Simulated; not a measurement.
**RbBH4: properties at the relaxed cell**

Aim: for RbBH4, compare with the cell as listed and compute the optical spectrum.

Method: DFT PBE, scalar-relativistic, plane waves, PAW.

### 1 The system as given

The structure is orthorhombic, space group C222 (No. 21). Conventional cell: a = 6.226 Å, b = 6.256 Å, c = 4.287 Å, α = 90.00°, β = 90.00°, γ = 90.00°. Around Rb (site symmetry 222) lie 8 H at 2.89 to 2.90 Å. B (site symmetry 222) is surrounded by 4 H at 1.23 Å. H (site symmetry 1) has 1 B at 1.23 Å as nearest neighbours.

Structure file:

```cif
data_structure
_symmetry_space_group_name_H-M 'C222'
_symmetry_Int_Tables_number 21
_cell_length_a 6.2260
_cell_length_b 6.2563
_cell_length_c 4.2873
_cell_angle_alpha 90.000
_cell_angle_beta 90.000
_cell_angle_gamma 90.000
_cell_volume 167.00
loop_
_atom_site_label
_atom_site_type_symbol
_atom_site_symmetry_multiplicity
_atom_site_Wyckoff_symbol
_atom_site_fract_x
_atom_site_fract_y
_atom_site_fract_z
_atom_site_occupancy
Rb1 Rb 2 a 0.00000 0.00000 0.00000 1
B1 B 2 c 0.50000 0.00000 0.50000 1
H1 H 8 l 0.61404 0.88637 0.66480 1
```

This cell was relaxed beforehand with the same method: volume 13.92 Å³/atom, gap on the mesh 5.46 eV.

### 2 Back to the database's cell

input.yaml

```yaml
crystal:
  lattice:
    - [2.56715, -2.68395, 0.0]
    - [2.56715, 2.68395, 0.0]
    - [0.0, 0.0, 3.9098]
  atoms:
    - { symbol: Rb, position: [0.0, 0.0, 0.0] }
    - { symbol: B, position: [0.5, 0.5, 0.5] }
    - { symbol: H, position: [0.741, 0.501, 0.673] }
    - { symbol: H, position: [0.259, 0.499, 0.673] }
    - { symbol: H, position: [0.499, 0.259, 0.327] }
    - { symbol: H, position: [0.501, 0.741, 0.327] }
basis:
  ecutwfc: 420
kpoints:
  mp_grid: { grid: [6, 6, 6] }
hamiltonian:
  xc: pbe
scf:
  occupations: { method: gaussian, width: 0.02 }
output:
  forces: true
  stress: true
  eigenvalues: true
  populations: true
```

On the command line:

```sh
$ dft run input.yaml --threads 1 --pin off --max-ram 2560MiB --backend cpu --events-out ev --progress --plain --runs-dir out
```

Standard output, shortened:

```text
Warning: RAYON_NUM_THREADS=1 ignored (pool sized by the plan → 1); use --threads N
[...]
Pseudopotentials: kind: paw
Pseudopotential: Rb, paw, valence charge 9, recommended cutoff 420 eV (normal), Rb.paw
Pseudopotential: B, paw, valence charge 3, recommended cutoff 420 eV (normal), B.paw
Pseudopotential: H, paw, valence charge 1, recommended cutoff 420 eV (normal), H.paw
Functional definition: PBE
[...]
Crystal: 6 atoms, lattice volume = 53.878 Å³
Basis set: ecut = 420 eV, 1045 PW (Γ), exchange–correlation on 50×50×54 points (8 copies of the dense FFT grid, shifted against one another)
Bands: 14, of which v1, the nominal top of the filled ones, is band 8 counted from 1 (7 counted from 0)
Symmetry: 4 space group operations
Space group: C222 (ITA 21), of the structure as read, at distance tolerance 3.8e-5 Å
k-points: 52 of 216 (time reversal used)
[...]
SCF iter   1: F=—  HF=-3487.506938 eV  |F-HF|=—  |Δ(HF+E_count)|=         —  Δρ=1.08e-3  dr2=4.55e-4  ethr=1.77e-3  ⟨swp⟩=6.5  Hψ=5131  notcnv=0
[...]
SCF iter   6: F=-3487.508376 eV  HF=-3487.508376 eV  |F-HF|=9.53e-9  |Δ(HF+E_count)|=   2.01e-7  Δρ=6.20e-6  dr2=2.57e-8  ethr=6.25e-10  ⟨swp⟩=8.1  Hψ=3794  notcnv=0
[...]
SCF converged after 6 iterations
Free energy (F): -3487.508376 eV
[...]
E sigma→0 (E₀):  -3487.508376 eV
Fermi energy:    5.652675 eV
[...]
--- Forces (eV/Å), atoms counted from 1 ---
  atom   1  Rb     0.00000000     0.00000000     0.00000000
  atom   2  B      0.00000000     0.00000000     0.00000000
  atom   3  H      1.21668542    -1.20740159     0.88229759
  atom   4  H     -1.21668542     1.20740159     0.88229759
  atom   5  H     -1.21668542    -1.20740159    -0.88229759
  atom   6  H      1.21668542     1.20740159    -0.88229759
[...]
--- Stress (GPa, compression-positive) ---
       26.182304       0.000000       0.000000
        0.000000      23.816827       0.000000
        0.000000       0.000000      17.524655
  P = ⅓ Tr σ = 22.5079 GPa (225.079 kbar)
--- Band table (eV; the first three rows and the last of 52) ---
  k-point 0: bands = ["-21.4761", "-5.5720", "-5.4000", "-5.3442", "-4.7993", "1.3956", "2.6674", "2.9646", "8.6175", "8.6859", "10.8834", "13.2559", "13.5416", "14.5823"]
[...]
--- Löwdin populations: 6 sites ---
  site symbol       q [e]
     0     Rb      8.0491
     1      B      3.7995
     2      H      1.0211
     3      H      1.0211
     4      H      1.0211
     5      H      1.0211
  spilling = 0.004187 (of n_electrons = 16.000000)
```

Wall time 4.4 s (1 thread of Arm Neoverse V2, shared host); peak memory 0.32 GiB.

Site by site:

| atom | Löwdin electrons |
| --- | --- |
| Rb1 | 8.05 |
| B2 | 3.80 |
| H3 | 1.02 |
| H4 | 1.02 |
| H5 | 1.02 |
| H6 | 1.02 |

### 3 Changing settings: occupations.method tetrahedron, width left out

input.yaml, as its differences from that of step 2:

```diff
@@ -19,7 +19,6 @@
 scf:
-  occupations: { method: gaussian, width: 0.02 }
+  occupations: { method: tetrahedron }
 output:
   forces: true
+  eigenvalues: true
   stress: true
-  eigenvalues: true
-  populations: true
```

On the command line:

```sh
$ dft run input.yaml --threads 1 --pin off --max-ram 2560MiB --backend cpu --events-out ev --progress --plain --runs-dir out
```

Standard output:

```text
Warning: output.forces, output.stress, relax.cell or npt_langevin: where a Kohn–Sham band that disperses or a degenerate level is filled in part under the method tetrahedron, the forces or the stress that this run publishes need not agree with its energy (scf.occupations.method in the input reference, under Limitations); prefer a smearing scheme for the forces or the stress
Warning: RAYON_NUM_THREADS=1 ignored (pool sized by the plan → 1); use --threads N
Engine: dft, aarch64-unknown-linux-gnu
[... 5 set-up lines as earlier in the session ...]
  parameter kappa = 0.804
  parameter beta = 0.06672455060314922
  exchange = pbe_x(kappa = kappa, mu = beta*pi^2/3)
  correlation = pbe_c(beta = beta)
Crystal: 6 atoms, lattice volume = 53.878 Å³
Basis set: ecut = 420 eV, 1045 PW (Γ), exchange–correlation on 50×50×54 points (8 copies of the dense FFT grid, shifted against one another)
Bands: 14, of which v1, the nominal top of the filled ones, is band 8 counted from 1 (7 counted from 0)
[... 2 set-up lines as earlier in the session ...]
k-points: 52 of 216 (time reversal used)
Non-local potential: Rb, projectors of the file, l = 0: 3, l = 1: 2, l = 2: 2
Non-local potential: B, projectors of the file, l = 0: 2, l = 1: 2, l = 2: 1
Non-local potential: H, projectors of the file, l = 0: 2, l = 1: 1
PAW form: soft (Blöchl's): semilocal exchange-correlation on the pseudo side does not see the compensation charge
PAW one-centre angular grid: Rb, 110 points (default); XC on 64 Gauss nodes
PAW one-centre angular grid: B, 110 points (default); XC on 64 Gauss nodes
PAW one-centre angular grid: H, 110 points (default); XC on 64 Gauss nodes
Initial density: superposition of atomic densities (neutral atoms: chi_scale 0, normalization atom), corrected by the library's trained network
Initial wavefunctions: pseudopotential atomic-orbital guess
Functional: x = pbe(κ = 0.804, μ = 0.2195149727645171), c = pbe(β = 0.06672455060314922)
SCF iter   1: F=—  HF=-3487.506936 eV  |F-HF|=—  |Δ(HF+E_count)|=         —  Δρ=1.07e-3  dr2=4.43e-4  ethr=1.77e-3  ⟨swp⟩=6.4  Hψ=5120  notcnv=0
preconditioner: auto → none  [insulator: Δε(μ)=5.380 eV  Ē_g=14.533 eV  n_scr=6 (ndim 8)  ℏωp=18.9 eV  f_vac=0.000  ε∞_Penn≈2.7]
SCF iter   2: F=—  HF=-3487.508016 eV  |F-HF|=—  |Δ(HF+E_count)|=   1.08e-3  Δρ=6.29e-4  dr2=2.45e-4  ethr=2.77e-6  ⟨swp⟩=3.8  Hψ=2289  notcnv=0  defer=85
SCF iter   3: F=—  HF=-3487.508265 eV  |F-HF|=—  |Δ(HF+E_count)|=   2.49e-4  Δρ=2.70e-4  dr2=2.03e-5  ethr=1.53e-6  ⟨swp⟩=2.1  Hψ=1101  notcnv=0  defer=85
SCF iter   4: F=—  HF=-3487.508357 eV  |F-HF|=—  |Δ(HF+E_count)|=   9.23e-5  Δρ=1.12e-4  dr2=3.32e-6  ethr=1.27e-7  ⟨swp⟩=2.7  Hψ=1289  notcnv=0  defer=85
SCF iter   5: F=—  HF=-3487.508375 eV  |F-HF|=—  |Δ(HF+E_count)|=   1.79e-5  Δρ=4.30e-5  dr2=1.05e-6  ethr=2.07e-8  ⟨swp⟩=2.8  Hψ=1346  notcnv=0  defer=85
SCF iter   6: F=—  HF=-3487.508376 eV  |F-HF|=—  |Δ(HF+E_count)|=   8.46e-7  Δρ=1.55e-5  dr2=1.80e-7  ethr=6.59e-9  ⟨swp⟩=2.4  Hψ=1154  notcnv=0  defer=85
SCF iter   7: F=-3487.508376 eV  HF=-3487.508376 eV  |F-HF|=3.26e-10  |Δ(HF+E_count)|=   3.68e-8  Δρ=1.20e-6  dr2=9.92e-10  ethr=6.25e-10  ⟨swp⟩=7.2  Hψ=3134  notcnv=0
SCF 1 converged in 7 iterations: F = -3487.508376 eV  dr2 = 9.92e-10
SCF converged after 7 iterations
Stability not checked: this state was not tested for a lower state beside it, because cold or Methfessel-Paxton smearing, or corrected tetrahedra, fill the levels in a way that the test cannot read (fill_not_monotonic; see scf.lower_state_search)
Free energy (F): -3487.508376 eV
Harris-Foulkes:  -3487.508376 eV  (|F-HF|=3.26e-10)
Internal energy: -3487.508376 eV  (E = F + TS)
E sigma→0 (E₀):  -3487.508376 eV
Fermi energy:    2.964703 eV
--- Per-component energies (eV) ---
  E_band       = -75.661321
  E_kinetic    = 312.888757
  E_local      = -572.125168  (includes V_loc(G=0)·N_el)
  E_nonlocal   = 193.382407
  E_hartree    = 131.442571
  E_xc         = -204.762980
  E_vxc        = -229.358956  (∫ρ·V_xc dr)
  E_paw        = -2699.696125  (= ΣΔE_a)
  E_vpaw       = -43.327203  (= ΣTr[D̂ρ^β])
  E_aug_tail   = -0.005978  (compensation charges beyond the density's cutoff)
  E_ewald      = -648.631860
  E_smearing   = -0.000000  (= −TS)
  E_closure    = -0.000000  (closes the sum)
  Σ components = -3487.508376   (vs F -3487.508376, Δ=0.00e0)
--- Forces (eV/Å), atoms counted from 1 ---
  atom   1  Rb     0.00000000     0.00000000     0.00000000
  atom   2  B      0.00000000     0.00000000     0.00000000
  atom   3  H      1.21677340    -1.20749310     0.88238981
  atom   4  H     -1.21677340     1.20749310     0.88238981
  atom   5  H     -1.21677340    -1.20749310    -0.88238981
  atom   6  H      1.21677340     1.20749310    -0.88238981
  max |Σ_I F_I| component: 1.11e-16 eV/Å
--- Stress (GPa, compression-positive) ---
       26.182605       0.000000       0.000000
        0.000000      23.817123       0.000000
        0.000000       0.000000      17.525091
  P = ⅓ Tr σ = 22.5083 GPa (225.083 kbar)
--- Band table (eV; the first three rows and the last of 52) ---
  k-point 0: bands = ["-21.4761", "-5.5720", "-5.4000", "-5.3442", "-4.7993", "1.3957", "2.6675", "2.9647", "8.6175", "8.6858", "10.8834", "13.2559", "13.5416", "14.5823"]
  k-point 1: bands = ["-21.4652", "-6.0753", "-5.3746", "-5.3235", "-4.2198", "1.0169", "2.6425", "2.8870", "8.4245", "9.6358", "11.3957", "13.2615", "13.3647", "14.3721"]
  k-point 2: bands = ["-21.4433", "-6.6205", "-5.3228", "-5.2814", "-3.4291", "0.2113", "2.5959", "2.7238", "8.8638", "10.9618", "12.4274", "12.7004", "13.2170", "13.3622"]
  k-point 51: bands = ["-21.2936", "-6.0565", "-6.0083", "-5.7129", "-3.0790", "0.3333", "0.5488", "0.6437", "11.4668", "11.9873", "13.2272", "13.3469", "14.1428", "14.6120"]
```

Wall time 3.5 s (1 thread of Arm Neoverse V2, shared host); peak memory 0.32 GiB.

| run | ending | energy change | pressure (GPa) | gap (eV) | force (eV/Å) | cycles | time |
| --- | --- | --- | --- | --- | --- | --- | --- |
| step 2 | converged | 0 | 22.5 | 5.38 | 1.93 | 6 | 4.4 s |
| variant | converged | 0.0 meV/atom (σ→0) | 22.5 | 5.38 | 1.93 | 7 | 3.5 s |

The changed input (smearing) leaves the energy the same to the digits printed. Cost: 7 SCF cycles against 6.

### 4 The listed cell with its atoms relaxed

input.yaml, as its differences from that of step 2:

```diff
@@ -24,2 +24,5 @@
   eigenvalues: true
-  populations: true
+relax:
+  adjacent_minimum: "off"
+  f_tol: 0.01
+  max_steps: 40
```

On the command line:

```sh
$ dft run input.yaml --threads 1 --pin off --max-ram 2560MiB --backend cpu --events-out ev --progress --plain --runs-dir out
```

Standard output, shortened:

```text
[...]
relax step   5: F+E_penalty+E_count = -3487.77297728 eV  Δ(F+E_penalty+E_count) = -5.534e-5 eV  max|allowed force component| = 1.423e-3 eV/Å  Δτ_max = 0.0019 Å  (4 SCF iters, accepted)
SCF converged after 4 iterations
Free energy (F): -3487.772977 eV
[...]
E sigma→0 (E₀):  -3487.772977 eV
Fermi energy:    5.656739 eV
[...]
--- Forces (eV/Å), atoms counted from 1 ---
  atom   1  Rb     0.00000000     0.00000000     0.00000000
  atom   2  B      0.00000000     0.00000000     0.00000000
  atom   3  H      0.00084518    -0.00083022     0.00142332
  atom   4  H     -0.00084518     0.00083022     0.00142332
  atom   5  H     -0.00084518    -0.00083022    -0.00142332
  atom   6  H      0.00084518     0.00083022    -0.00142332
[...]
--- Stress (GPa, compression-positive) ---
       19.994429       0.000000       0.000000
        0.000000      17.187375       0.000000
        0.000000       0.000000      12.288018
  P = ⅓ Tr σ = 16.4899 GPa (164.899 kbar)
--- Band table (eV; the first three rows and the last of 52) ---
  k-point 0: bands = ["-21.3777", "-5.5109", "-5.3090", "-5.2498", "-4.6111", "1.6769", "2.8507", "3.1005", "8.5248", "8.7147", "11.0256", "13.2140", "13.5337", "14.6347"]
[...]
--- Relaxed structure (5 steps of the walk, 5 accepted, 0 SCFs on fresh bases) ---
  F+E_penalty+E_count = -3487.77297728 eV   max|allowed force component| = 1.423e-3 eV/Å
  atoms:
    - { symbol: Rb, position: [4.504926931881158e-19, 4.504926931881158e-19, 0.0] }
    - { symbol: B, position: [0.5, 0.5, 0.5] }
    - { symbol: H, position: [0.7635661865531043, 0.5020188372384675, 0.6710249691037874] }
    - { symbol: H, position: [0.2364338134468957, 0.4979811627615325, 0.6710249691037874] }
    - { symbol: H, position: [0.4979811627615325, 0.2364338134468957, 0.3289750308962128] }
    - { symbol: H, position: [0.5020188372384675, 0.7635661865531043, 0.3289750308962128] }
```

Run time: 17 s. Hardware: 1 thread of Arm Neoverse V2, shared host; peak memory 0.33 GiB.

### 5 A further run, with the input changed

input.yaml

```yaml
crystal:
  lattice:
    - [2.56715, -2.68395, 0.0]
    - [2.56715, 2.68395, 0.0]
    - [0.0, 0.0, 3.9098]
  atoms:
    - { symbol: Rb, position: [0.0, 0.0, 0.0] }
    - { symbol: B, position: [0.5, 0.5, 0.5] }
    - { symbol: H, position: [0.7635661866, 0.5020188372, 0.6710249691] }
    - { symbol: H, position: [0.2364338134, 0.4979811628, 0.6710249691] }
    - { symbol: H, position: [0.4979811628, 0.2364338134, 0.3289750309] }
    - { symbol: H, position: [0.5020188372, 0.7635661866, 0.3289750309] }
basis:
  ecutwfc: 420
kpoints:
  mp_grid: { grid: [6, 6, 6] }
hamiltonian:
  xc: pbe
  pseudopotentials: { kind: nc }
scf:
  occupations: { method: gaussian, width: 0.02 }
  max_iter: 75
output:
  forces: true
  eigenvalues: true
  stress: true
magnetization:
  spin_polarized: true
  spin_orbit: true
```

On the command line:

```sh
$ dft run input.yaml --threads 1 --pin off --max-ram 2560MiB --backend cpu --events-out ev --progress --plain --runs-dir out
```

Standard output:

```text
Error: 2 input errors — fix all and re-run
  1. inconsistent input (magnetization.spin_orbit, magnetization.noncollinear): true requires noncollinear: true — spin–orbit coupling acts on 2-spinor wavefunctions; set both flags
  2. inconsistent input (magnetization.spin_orbit, hamiltonian.pseudopotentials.kind): true requires a fully-relativistic hamiltonian.pseudopotentials.kind (nc_fr or paw_fr), or kind: all_electron without datasets and paw, which then solves Dirac's equation on LAPW. paw_fr resolves this project's PAW files (source: dft) by j as it reads them
```

It took 0.02 s on 1 thread of Arm Neoverse V2, shared host; peak memory 0.05 GiB.

### 6 Diagnosis

The program refused the input before any cycle. Its message: «2 input errors — fix all and re-run 1. inconsistent input (magnetization.spin_orbit, magnetization.noncollinear): true requires noncollinear: true — spin–orbit coupling acts on 2-spinor wavefunctions; set both flags»

Look at the input: magnetization.spin_orbit is true. Spin-orbit coupling needs two-component spinors and fully relativistic potentials, and the input doesn't provide both.

Fix: delete magnetization.spin_orbit (the default then holds).

[end of part 1 of 2]
